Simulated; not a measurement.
# RbBr: the potential curve near its minimum

Wanted for RbBr: the potential curve near its minimum.

Method: the levels named in each step.

**Measured values to compare with.**

Liu, Meijer, Perez-Rios, Phys. Chem. Chem. Phys. 22 (2020) 24191 reports, for the gas of BrRb: dipole moment 10.86 D.

How close the calculation comes is told below.

### 1 The starting structure

Bond lengths: Br1–Rb2 2.938 Å.

Coordinates:

```xyz
2

Br    0.0000    0.0000    0.0000
Rb    0.0000    0.0000    2.9379
```

### 2 A rough first relaxation, PBE-D4/def2-SVP

This run stands in another session on the same molecule. It ended at:

```xyz
2

Br    0.0000    0.0000   -0.0287
Rb    0.0000    0.0000    2.9666
```

### 3 Relaxation, PBE0-D4/def2-TZVPP

The input, input.yaml:

```yaml
crystal:
  periodic: [false, false, false]
  atoms:
    - { symbol: Br, position_ang: [0.0, 0.0, -0.02870953] }
    - { symbol: Rb, position_ang: [0.0, 0.0, 2.96657953] }
basis:
  gaussian: { orbitals: def2-TZVPP }
hamiltonian:
  xc: pbe0
  dispersion: d4
relax:
  f_tol: 0.002
  max_steps: 150
```

On the command line:

```console
dft run input.yaml --threads 2 --pin off --max-ram 5120MiB --backend cpu --events-out ev --progress --plain --runs-dir out
```

The log of the run, shortened:

```text
Warning: RAYON_NUM_THREADS=2 ignored (pool sized by the plan → 2); use --threads N
[...]
Functional definition: PBE0
[...]
656 factors; their error is unknown
[...]
mean field -70696.12821955 eV, -2598.0347925115 hartree, gradient 1.2e-5 eV, S^2 0.000000; 0 other end points of the search recorded, 0 dependent functions left out
[...]
reference -70696.12827739 eV, -2598.0347946373 hartree; 22, 22 occupied and 66, 66 virtual orbitals, 656 factors
relax step   1: F+E_penalty+E_count = -70696.14781327 eV  Δ(F+E_penalty+E_count) = +0.000e0 eV  max|allowed force component| = 4.033e-2 eV/Å  Δτ_max = 0.0000 Å  (26 SCF iters, accepted)
[...]
relax step   2: F+E_penalty+E_count = -70696.14797855 eV  Δ(F+E_penalty+E_count) = -1.653e-4 eV  max|allowed force component| = 1.577e-2 eV/Å  Δτ_max = 0.0030 Å  (29 SCF iters, accepted)
[...]
relax step   3: F+E_penalty+E_count = -70696.14800885 eV  Δ(F+E_penalty+E_count) = -3.030e-5 eV  max|allowed force component| = 2.573e-4 eV/Å  Δτ_max = 0.0019 Å  (28 SCF iters, accepted)
656 factors; their error is unknown
[...]
mean field -70696.12842101 eV, -2598.0347999153 hartree, gradient 2.5e-5 eV, S^2 0.000000; 1 other end points of the search recorded, 0 dependent functions left out
[...]
reference -70696.12847898 eV, -2598.0348020455 hartree; 22, 22 occupied and 66, 66 virtual orbitals, 656 factors
Total energy: -70696.14806681 eV, -2598.0355218852 hartree
Atom 0 at     0.000000    -0.000000    -0.033554 Å, force     0.000000     0.000000    -0.000257 eV/Å
Atom 1 at    -0.000000     0.000000     2.971424 Å, force    -0.000000    -0.000000     0.000257 eV/Å
Dipole moment:     0.000000    -0.000000     2.341937 e Å
```

Wall time 6.1 s (2 threads of Arm Neoverse V1, shared host); peak memory 0.15 GiB.

Step by step:

```
step  E - E(step 1) (eV)  largest force component (eV/Å)
   1              0.0000                          0.0403
   2             -0.0002                          0.0158
   3             -0.0002                          0.0003
```

Step 1 is the start.

Before: Bond lengths: Br1–Rb2 2.995 Å.

After: Bond lengths: Br1–Rb2 3.005 Å.

### 4 Bond length 2.6444 Å, PBE0-D4/def2-QZVPP

The input, input.yaml:

```yaml
crystal:
  periodic: [false, false, false]
  atoms:
    - { symbol: Br, position_ang: [0.0, 0.0, 0.0] }
    - { symbol: Rb, position_ang: [0.0, 0.0, 2.6444] }
basis:
  gaussian: { orbitals: def2-QZVPP.json }
hamiltonian:
  xc: pbe0
  dispersion: d4
```

On the command line:

```console
dft run input.yaml --threads 2 --pin off --max-ram 5120MiB --backend cpu --events-out ev --progress --plain --runs-dir out
```

The log of the run, shortened:

```text
Warning: RAYON_NUM_THREADS=2 ignored (pool sized by the plan → 2); use --threads N
[...]
[... 1 set-up line as earlier in the session ...]
[...]
901 factors; their error is unknown
[...]
mean field -70697.20107049 eV, -2598.0742190566 hartree, gradient 8.5e-5 eV, S^2 0.000000; 0 other end points of the search recorded, 0 dependent functions left out
reference -70697.20111265 eV, -2598.0742206057 hartree; 22, 22 occupied and 130, 130 virtual orbitals, 901 factors
Total energy: -70697.22091303 eV, -2598.0749482564 hartree
```

It took 2.2 s on 2 threads of Arm Neoverse V1, shared host; peak memory 0.3 GiB.

### 5 Bond length 2.7646 Å, PBE0-D4/def2-QZVPP

Changes to input.yaml since step 4:

```diff
@@ -4,3 +4,3 @@
     - { symbol: Br, position_ang: [0.0, 0.0, 0.0] }
-    - { symbol: Rb, position_ang: [0.0, 0.0, 2.6444] }
+    - { symbol: Rb, position_ang: [0.0, 0.0, 2.7646] }
 basis:
```

On the command line:

```console
dft run input.yaml --threads 2 --pin off --max-ram 5120MiB --backend cpu --events-out ev --progress --plain --runs-dir out
```

The log of the run, shortened:

```text
Warning: RAYON_NUM_THREADS=2 ignored (pool sized by the plan → 2); use --threads N
[...]
[... 1 set-up line as earlier in the session ...]
[...]
901 factors; their error is unknown
[...]
mean field -70697.44236042 eV, -2598.0830862980 hartree, gradient 6.9e-5 eV, S^2 0.000000; 0 other end points of the search recorded, 0 dependent functions left out
reference -70697.44240388 eV, -2598.0830878951 hartree; 22, 22 occupied and 130, 130 virtual orbitals, 901 factors
Total energy: -70697.46214179 eV, -2598.0838132496 hartree
```

It took 2.4 s on 2 threads of Arm Neoverse V1, shared host; peak memory 0.3 GiB.

### 6 Bond length 2.8698 Å, PBE0-D4/def2-QZVPP

Changes to input.yaml since step 5:

```diff
@@ -4,3 +4,3 @@
     - { symbol: Br, position_ang: [0.0, 0.0, 0.0] }
-    - { symbol: Rb, position_ang: [0.0, 0.0, 2.7646] }
+    - { symbol: Rb, position_ang: [0.0, 0.0, 2.8698] }
 basis:
```

On the command line:

```console
dft run input.yaml --threads 2 --pin off --max-ram 5120MiB --backend cpu --events-out ev --progress --plain --runs-dir out
```

The log of the run, shortened:

```text
Warning: RAYON_NUM_THREADS=2 ignored (pool sized by the plan → 2); use --threads N
[...]
[... 1 set-up line as earlier in the session ...]
[...]
901 factors; their error is unknown
[...]
mean field -70697.54819105 eV, -2598.0869755017 hartree, gradient 7.2e-5 eV, S^2 0.000000; 0 other end points of the search recorded, 0 dependent functions left out
reference -70697.54823583 eV, -2598.0869771475 hartree; 22, 22 occupied and 130, 130 virtual orbitals, 901 factors
Total energy: -70697.56790975 eV, -2598.0877001508 hartree
```

Run time: 2.2 s. Hardware: 2 threads of Arm Neoverse V1, shared host; peak memory 0.29 GiB.

### 7 Bond length 2.9449 Å, PBE0-D4/def2-QZVPP

Changes to input.yaml since step 6:

```diff
@@ -4,3 +4,3 @@
     - { symbol: Br, position_ang: [0.0, 0.0, 0.0] }
-    - { symbol: Rb, position_ang: [0.0, 0.0, 2.8698] }
+    - { symbol: Rb, position_ang: [0.0, 0.0, 2.9449] }
 basis:
```

On the command line:

```console
dft run input.yaml --threads 2 --pin off --max-ram 5120MiB --backend cpu --events-out ev --progress --plain --runs-dir out
```

The log of the run, shortened:

```text
Warning: RAYON_NUM_THREADS=2 ignored (pool sized by the plan → 2); use --threads N
[...]
[... 1 set-up line as earlier in the session ...]
[...]
901 factors; their error is unknown
[...]
mean field -70697.58024733 eV, -2598.0881535483 hartree, gradient 8.1e-5 eV, S^2 0.000000; 0 other end points of the search recorded, 0 dependent functions left out
reference -70697.58029316 eV, -2598.0881552325 hartree; 22, 22 occupied and 130, 130 virtual orbitals, 901 factors
Total energy: -70697.59991868 eV, -2598.0888764572 hartree
```

Wall time 2.2 s (2 threads of Arm Neoverse V1, shared host); peak memory 0.29 GiB.

### 8 Bond length 3.005 Å, PBE0-D4/def2-QZVPP

Changes to input.yaml since step 7:

```diff
@@ -4,3 +4,3 @@
     - { symbol: Br, position_ang: [0.0, 0.0, 0.0] }
-    - { symbol: Rb, position_ang: [0.0, 0.0, 2.9449] }
+    - { symbol: Rb, position_ang: [0.0, 0.0, 3.005] }
 basis:
```

On the command line:

```console
dft run input.yaml --threads 2 --pin off --max-ram 5120MiB --backend cpu --events-out ev --progress --plain --runs-dir out
```

The log of the run, shortened:

```text
Warning: RAYON_NUM_THREADS=2 ignored (pool sized by the plan → 2); use --threads N
[...]
[... 1 set-up line as earlier in the session ...]
[...]
901 factors; their error is unknown
[...]
mean field -70697.58591336 eV, -2598.0883617711 hartree, gradient 8.4e-5 eV, S^2 0.000000; 0 other end points of the search recorded, 0 dependent functions left out
reference -70697.58596009 eV, -2598.0883634885 hartree; 22, 22 occupied and 130, 130 virtual orbitals, 901 factors
Total energy: -70697.60554791 eV, -2598.0890833276 hartree
```

Wall time 2.3 s (2 threads of Arm Neoverse V1, shared host); peak memory 0.29 GiB.

### 9 Bond length 3.0801 Å, PBE0-D4/def2-QZVPP

Changes to input.yaml since step 8:

```diff
@@ -4,3 +4,3 @@
     - { symbol: Br, position_ang: [0.0, 0.0, 0.0] }
-    - { symbol: Rb, position_ang: [0.0, 0.0, 3.005] }
+    - { symbol: Rb, position_ang: [0.0, 0.0, 3.0801] }
 basis:
```

On the command line:

```console
dft run input.yaml --threads 2 --pin off --max-ram 5120MiB --backend cpu --events-out ev --progress --plain --runs-dir out
```

The log of the run, shortened:

```text
Warning: RAYON_NUM_THREADS=2 ignored (pool sized by the plan → 2); use --threads N
[...]
[... 1 set-up line as earlier in the session ...]
[...]
901 factors; their error is unknown
[...]
mean field -70697.57329045 eV, -2598.0878978878 hartree, gradient 8.4e-5 eV, S^2 0.000000; 0 other end points of the search recorded, 0 dependent functions left out
reference -70697.57333840 eV, -2598.0878996499 hartree; 22, 22 occupied and 130, 130 virtual orbitals, 901 factors
Total energy: -70697.59288543 eV, -2598.0886179901 hartree
```

Wall time 2.2 s (2 threads of Arm Neoverse V1, shared host); peak memory 0.29 GiB.

### 10 Bond length 3.1703 Å, PBE0-D4/def2-QZVPP

Changes to input.yaml since step 9:

```diff
@@ -4,3 +4,3 @@
     - { symbol: Br, position_ang: [0.0, 0.0, 0.0] }
-    - { symbol: Rb, position_ang: [0.0, 0.0, 3.0801] }
+    - { symbol: Rb, position_ang: [0.0, 0.0, 3.1703] }
 basis:
```

On the command line:

```console
dft run input.yaml --threads 2 --pin off --max-ram 5120MiB --backend cpu --events-out ev --progress --plain --runs-dir out
```

The log of the run, shortened:

```text
Warning: RAYON_NUM_THREADS=2 ignored (pool sized by the plan → 2); use --threads N
[...]
[... 1 set-up line as earlier in the session ...]
[...]
901 factors; their error is unknown
[...]
mean field -70697.53581272 eV, -2598.0865206066 hartree, gradient 8.9e-5 eV, S^2 0.000000; 0 other end points of the search recorded, 0 dependent functions left out
reference -70697.53586225 eV, -2598.0865224268 hartree; 22, 22 occupied and 130, 130 virtual orbitals, 901 factors
Total energy: -70697.55538232 eV, -2598.0872397762 hartree
```

Run time: 2.2 s. Hardware: 2 threads of Arm Neoverse V1, shared host; peak memory 0.29 GiB.

### 11 Bond length 3.2754 Å, PBE0-D4/def2-QZVPP

Changes to input.yaml since step 10:

```diff
@@ -4,3 +4,3 @@
     - { symbol: Br, position_ang: [0.0, 0.0, 0.0] }
-    - { symbol: Rb, position_ang: [0.0, 0.0, 3.1703] }
+    - { symbol: Rb, position_ang: [0.0, 0.0, 3.2754] }
 basis:
```

On the command line:

```console
dft run input.yaml --threads 2 --pin off --max-ram 5120MiB --backend cpu --events-out ev --progress --plain --runs-dir out
```

The log of the run, shortened:

```text
Warning: RAYON_NUM_THREADS=2 ignored (pool sized by the plan → 2); use --threads N
[...]
[... 1 set-up line as earlier in the session ...]
[...]
901 factors; their error is unknown
[...]
mean field -70697.46992751 eV, -2598.0840993696 hartree, gradient 8.6e-6 eV, S^2 0.000000; 0 other end points of the search recorded, 0 dependent functions left out
reference -70697.46997900 eV, -2598.0841012620 hartree; 22, 22 occupied and 130, 130 virtual orbitals, 901 factors
Total energy: -70697.48953226 eV, -2598.0848198310 hartree
```

It took 2.3 s on 2 threads of Arm Neoverse V1, shared host; peak memory 0.29 GiB.

### 12 Bond length 3.4257 Å, PBE0-D4/def2-QZVPP

Changes to input.yaml since step 11:

```diff
@@ -4,3 +4,3 @@
     - { symbol: Br, position_ang: [0.0, 0.0, 0.0] }
-    - { symbol: Rb, position_ang: [0.0, 0.0, 3.2754] }
+    - { symbol: Rb, position_ang: [0.0, 0.0, 3.4257] }
 basis:
```

On the command line:

```console
dft run input.yaml --threads 2 --pin off --max-ram 5120MiB --backend cpu --events-out ev --progress --plain --runs-dir out
```

The log of the run, shortened:

```text
Warning: RAYON_NUM_THREADS=2 ignored (pool sized by the plan → 2); use --threads N
[...]
[... 1 set-up line as earlier in the session ...]
[...]
901 factors; their error is unknown
[...]
mean field -70697.34890569 eV, -2598.0796518999 hartree, gradient 7.3e-5 eV, S^2 0.000000; 0 other end points of the search recorded, 0 dependent functions left out
reference -70697.34896022 eV, -2598.0796539037 hartree; 22, 22 occupied and 130, 130 virtual orbitals, 901 factors
Total energy: -70697.36883413 eV, -2598.0803842565 hartree
```

It took 2.2 s on 2 threads of Arm Neoverse V1, shared host; peak memory 0.29 GiB.

### 13 Bond length 2.6444 Å, PBE-D4/def2-QZVPP

The input, input.yaml:

```yaml
crystal:
  periodic: [false, false, false]
  atoms:
    - { symbol: Br, position_ang: [0.0, 0.0, 0.0] }
    - { symbol: Rb, position_ang: [0.0, 0.0, 2.6444] }
basis:
  gaussian: { orbitals: def2-QZVPP.json }
hamiltonian:
  xc: pbe
  dispersion: d4
```

On the command line:

```console
dft run input.yaml --threads 2 --pin off --max-ram 5120MiB --backend cpu --events-out ev --progress --plain --runs-dir out
```

The log of the run, shortened:

```text
Warning: RAYON_NUM_THREADS=2 ignored (pool sized by the plan → 2); use --threads N
[...]
Functional definition: PBE
[...]
816 factors; their error is unknown
[...]
mean field -70694.78028291 eV, -2597.9852567538 hartree, gradient 1.5e-5 eV, S^2 0.000000; 0 other end points of the search recorded, 0 dependent functions left out
reference -70694.78034143 eV, -2597.9852589044 hartree; 22, 22 occupied and 130, 130 virtual orbitals, 816 factors
Total energy: -70694.80361916 eV, -2597.9861143451 hartree
```

Wall time 1.7 s (2 threads of Arm Neoverse V1, shared host); peak memory 0.17 GiB.

### 14 Bond length 2.7646 Å, PBE-D4/def2-QZVPP

Changes to input.yaml since step 13:

```diff
@@ -4,3 +4,3 @@
     - { symbol: Br, position_ang: [0.0, 0.0, 0.0] }
-    - { symbol: Rb, position_ang: [0.0, 0.0, 2.6444] }
+    - { symbol: Rb, position_ang: [0.0, 0.0, 2.7646] }
 basis:
```

On the command line:

```console
dft run input.yaml --threads 2 --pin off --max-ram 5120MiB --backend cpu --events-out ev --progress --plain --runs-dir out
```

The log of the run, shortened:

```text
Warning: RAYON_NUM_THREADS=2 ignored (pool sized by the plan → 2); use --threads N
[...]
[... 1 set-up line as earlier in the session ...]
[...]
816 factors; their error is unknown
[...]
mean field -70695.02171601 eV, -2597.9941292566 hartree, gradient 2.0e-5 eV, S^2 0.000000; 0 other end points of the search recorded, 0 dependent functions left out
reference -70695.02177779 eV, -2597.9941315268 hartree; 22, 22 occupied and 130, 130 virtual orbitals, 816 factors
Total energy: -70695.04495200 eV, -2597.9949831636 hartree
```

Wall time 1.7 s (2 threads of Arm Neoverse V1, shared host); peak memory 0.17 GiB.

### 15 Bond length 2.8698 Å, PBE-D4/def2-QZVPP

Changes to input.yaml since step 14:

```diff
@@ -4,3 +4,3 @@
     - { symbol: Br, position_ang: [0.0, 0.0, 0.0] }
-    - { symbol: Rb, position_ang: [0.0, 0.0, 2.7646] }
+    - { symbol: Rb, position_ang: [0.0, 0.0, 2.8698] }
 basis:
```

On the command line:

```console
dft run input.yaml --threads 2 --pin off --max-ram 5120MiB --backend cpu --events-out ev --progress --plain --runs-dir out
```

The log of the run, shortened:

```text
Warning: RAYON_NUM_THREADS=2 ignored (pool sized by the plan → 2); use --threads N
[...]
[... 1 set-up line as earlier in the session ...]
[...]
816 factors; their error is unknown
[...]
mean field -70695.12953226 eV, -2597.9980914307 hartree, gradient 2.8e-5 eV, S^2 0.000000; 0 other end points of the search recorded, 0 dependent functions left out
reference -70695.12959700 eV, -2597.9980938098 hartree; 22, 22 occupied and 130, 130 virtual orbitals, 816 factors
Total energy: -70695.15266340 eV, -2597.9989414843 hartree
```

It took 1.7 s on 2 threads of Arm Neoverse V1, shared host; peak memory 0.17 GiB.

### 16 Bond length 2.9449 Å, PBE-D4/def2-QZVPP

Changes to input.yaml since step 15:

```diff
@@ -4,3 +4,3 @@
     - { symbol: Br, position_ang: [0.0, 0.0, 0.0] }
-    - { symbol: Rb, position_ang: [0.0, 0.0, 2.8698] }
+    - { symbol: Rb, position_ang: [0.0, 0.0, 2.9449] }
 basis:
```

On the command line:

```console
dft run input.yaml --threads 2 --pin off --max-ram 5120MiB --backend cpu --events-out ev --progress --plain --runs-dir out
```

The log of the run, shortened:

```text
Warning: RAYON_NUM_THREADS=2 ignored (pool sized by the plan → 2); use --threads N
[...]
[... 1 set-up line as earlier in the session ...]
[...]
816 factors; their error is unknown
[...]
mean field -70695.16369332 eV, -2597.9993468265 hartree, gradient 3.4e-5 eV, S^2 0.000000; 0 other end points of the search recorded, 0 dependent functions left out
reference -70695.16376020 eV, -2597.9993492842 hartree; 22, 22 occupied and 130, 130 virtual orbitals, 816 factors
Total energy: -70695.18674227 eV, -2598.0001938598 hartree
```

Run time: 1.6 s. Hardware: 2 threads of Arm Neoverse V1, shared host; peak memory 0.17 GiB.

### 17 Bond length 3.005 Å, PBE-D4/def2-QZVPP

Changes to input.yaml since step 16:

```diff
@@ -4,3 +4,3 @@
     - { symbol: Br, position_ang: [0.0, 0.0, 0.0] }
-    - { symbol: Rb, position_ang: [0.0, 0.0, 2.9449] }
+    - { symbol: Rb, position_ang: [0.0, 0.0, 3.005] }
 basis:
```

On the command line:

```console
dft run input.yaml --threads 2 --pin off --max-ram 5120MiB --backend cpu --events-out ev --progress --plain --runs-dir out
```

The log of the run, shortened:

```text
Warning: RAYON_NUM_THREADS=2 ignored (pool sized by the plan → 2); use --threads N
[...]
[... 1 set-up line as earlier in the session ...]
[...]
816 factors; their error is unknown
[...]
mean field -70695.17132081 eV, -2597.9996271315 hartree, gradient 3.5e-5 eV, S^2 0.000000; 0 other end points of the search recorded, 0 dependent functions left out
reference -70695.17138939 eV, -2597.9996296518 hartree; 22, 22 occupied and 130, 130 virtual orbitals, 816 factors
Total energy: -70695.19430239 eV, -2598.0004716892 hartree
```

Wall time 1.6 s (2 threads of Arm Neoverse V1, shared host); peak memory 0.17 GiB.

### 18 Bond length 3.0801 Å, PBE-D4/def2-QZVPP

Changes to input.yaml since step 17:

```diff
@@ -4,3 +4,3 @@
     - { symbol: Br, position_ang: [0.0, 0.0, 0.0] }
-    - { symbol: Rb, position_ang: [0.0, 0.0, 3.005] }
+    - { symbol: Rb, position_ang: [0.0, 0.0, 3.0801] }
 basis:
```

On the command line:

```console
dft run input.yaml --threads 2 --pin off --max-ram 5120MiB --backend cpu --events-out ev --progress --plain --runs-dir out
```

The log of the run, shortened:

```text
Warning: RAYON_NUM_THREADS=2 ignored (pool sized by the plan → 2); use --threads N
[...]
[... 1 set-up line as earlier in the session ...]
[...]
816 factors; their error is unknown
[...]
mean field -70695.16138317 eV, -2597.9992619301 hartree, gradient 4.1e-5 eV, S^2 0.000000; 0 other end points of the search recorded, 0 dependent functions left out
reference -70695.16145384 eV, -2597.9992645272 hartree; 22, 22 occupied and 130, 130 virtual orbitals, 816 factors
Total energy: -70695.18428410 eV, -2598.0001035237 hartree
```

Wall time 1.6 s (2 threads of Arm Neoverse V1, shared host); peak memory 0.17 GiB.

### 19 Bond length 3.1703 Å, PBE-D4/def2-QZVPP

Changes to input.yaml since step 18:

```diff
@@ -4,3 +4,3 @@
     - { symbol: Br, position_ang: [0.0, 0.0, 0.0] }
-    - { symbol: Rb, position_ang: [0.0, 0.0, 3.0801] }
+    - { symbol: Rb, position_ang: [0.0, 0.0, 3.1703] }
 basis:
```

On the command line:

```console
dft run input.yaml --threads 2 --pin off --max-ram 5120MiB --backend cpu --events-out ev --progress --plain --runs-dir out
```

The log of the run, shortened:

```text
Warning: RAYON_NUM_THREADS=2 ignored (pool sized by the plan → 2); use --threads N
[...]
[... 1 set-up line as earlier in the session ...]
[...]
816 factors; their error is unknown
[...]
mean field -70695.12734117 eV, -2597.9980109095 hartree, gradient 5.0e-5 eV, S^2 0.000000; 0 other end points of the search recorded, 0 dependent functions left out
reference -70695.12741423 eV, -2597.9980135946 hartree; 22, 22 occupied and 130, 130 virtual orbitals, 816 factors
Total energy: -70695.15016458 eV, -2597.9988496544 hartree
```

It took 1.6 s on 2 threads of Arm Neoverse V1, shared host; peak memory 0.17 GiB.

### 20 Bond length 3.2754 Å, PBE-D4/def2-QZVPP

Changes to input.yaml since step 19:

```diff
@@ -4,3 +4,3 @@
     - { symbol: Br, position_ang: [0.0, 0.0, 0.0] }
-    - { symbol: Rb, position_ang: [0.0, 0.0, 3.1703] }
+    - { symbol: Rb, position_ang: [0.0, 0.0, 3.2754] }
 basis:
```

On the command line:

```console
dft run input.yaml --threads 2 --pin off --max-ram 5120MiB --backend cpu --events-out ev --progress --plain --runs-dir out
```

The log of the run, shortened:

```text
Warning: RAYON_NUM_THREADS=2 ignored (pool sized by the plan → 2); use --threads N
[...]
[... 1 set-up line as earlier in the session ...]
[...]
816 factors; their error is unknown
[...]
mean field -70695.06559075 eV, -2597.9957416235 hartree, gradient 5.7e-5 eV, S^2 0.000000; 0 other end points of the search recorded, 0 dependent functions left out
reference -70695.06566636 eV, -2597.9957444022 hartree; 22, 22 occupied and 130, 130 virtual orbitals, 816 factors
Total energy: -70695.08838902 eV, -2597.9965794445 hartree
```

Wall time 1.6 s (2 threads of Arm Neoverse V1, shared host); peak memory 0.17 GiB.

### 21 Bond length 3.4257 Å, PBE-D4/def2-QZVPP

Changes to input.yaml since step 20:

```diff
@@ -4,3 +4,3 @@
     - { symbol: Br, position_ang: [0.0, 0.0, 0.0] }
-    - { symbol: Rb, position_ang: [0.0, 0.0, 3.2754] }
+    - { symbol: Rb, position_ang: [0.0, 0.0, 3.4257] }
 basis:
```

On the command line:

```console
dft run input.yaml --threads 2 --pin off --max-ram 5120MiB --backend cpu --events-out ev --progress --plain --runs-dir out
```

The log of the run, shortened:

```text
Warning: RAYON_NUM_THREADS=2 ignored (pool sized by the plan → 2); use --threads N
[...]
[... 1 set-up line as earlier in the session ...]
[...]
816 factors; their error is unknown
[...]
mean field -70694.95049561 eV, -2597.9915119551 hartree, gradient 6.1e-5 eV, S^2 0.000000; 0 other end points of the search recorded, 0 dependent functions left out
reference -70694.95057427 eV, -2597.9915148459 hartree; 22, 22 occupied and 130, 130 virtual orbitals, 816 factors
Total energy: -70694.97355186 eV, -2597.9923592566 hartree
```

Wall time 1.6 s (2 threads of Arm Neoverse V1, shared host); peak memory 0.17 GiB.

[end of part 1 of 2]
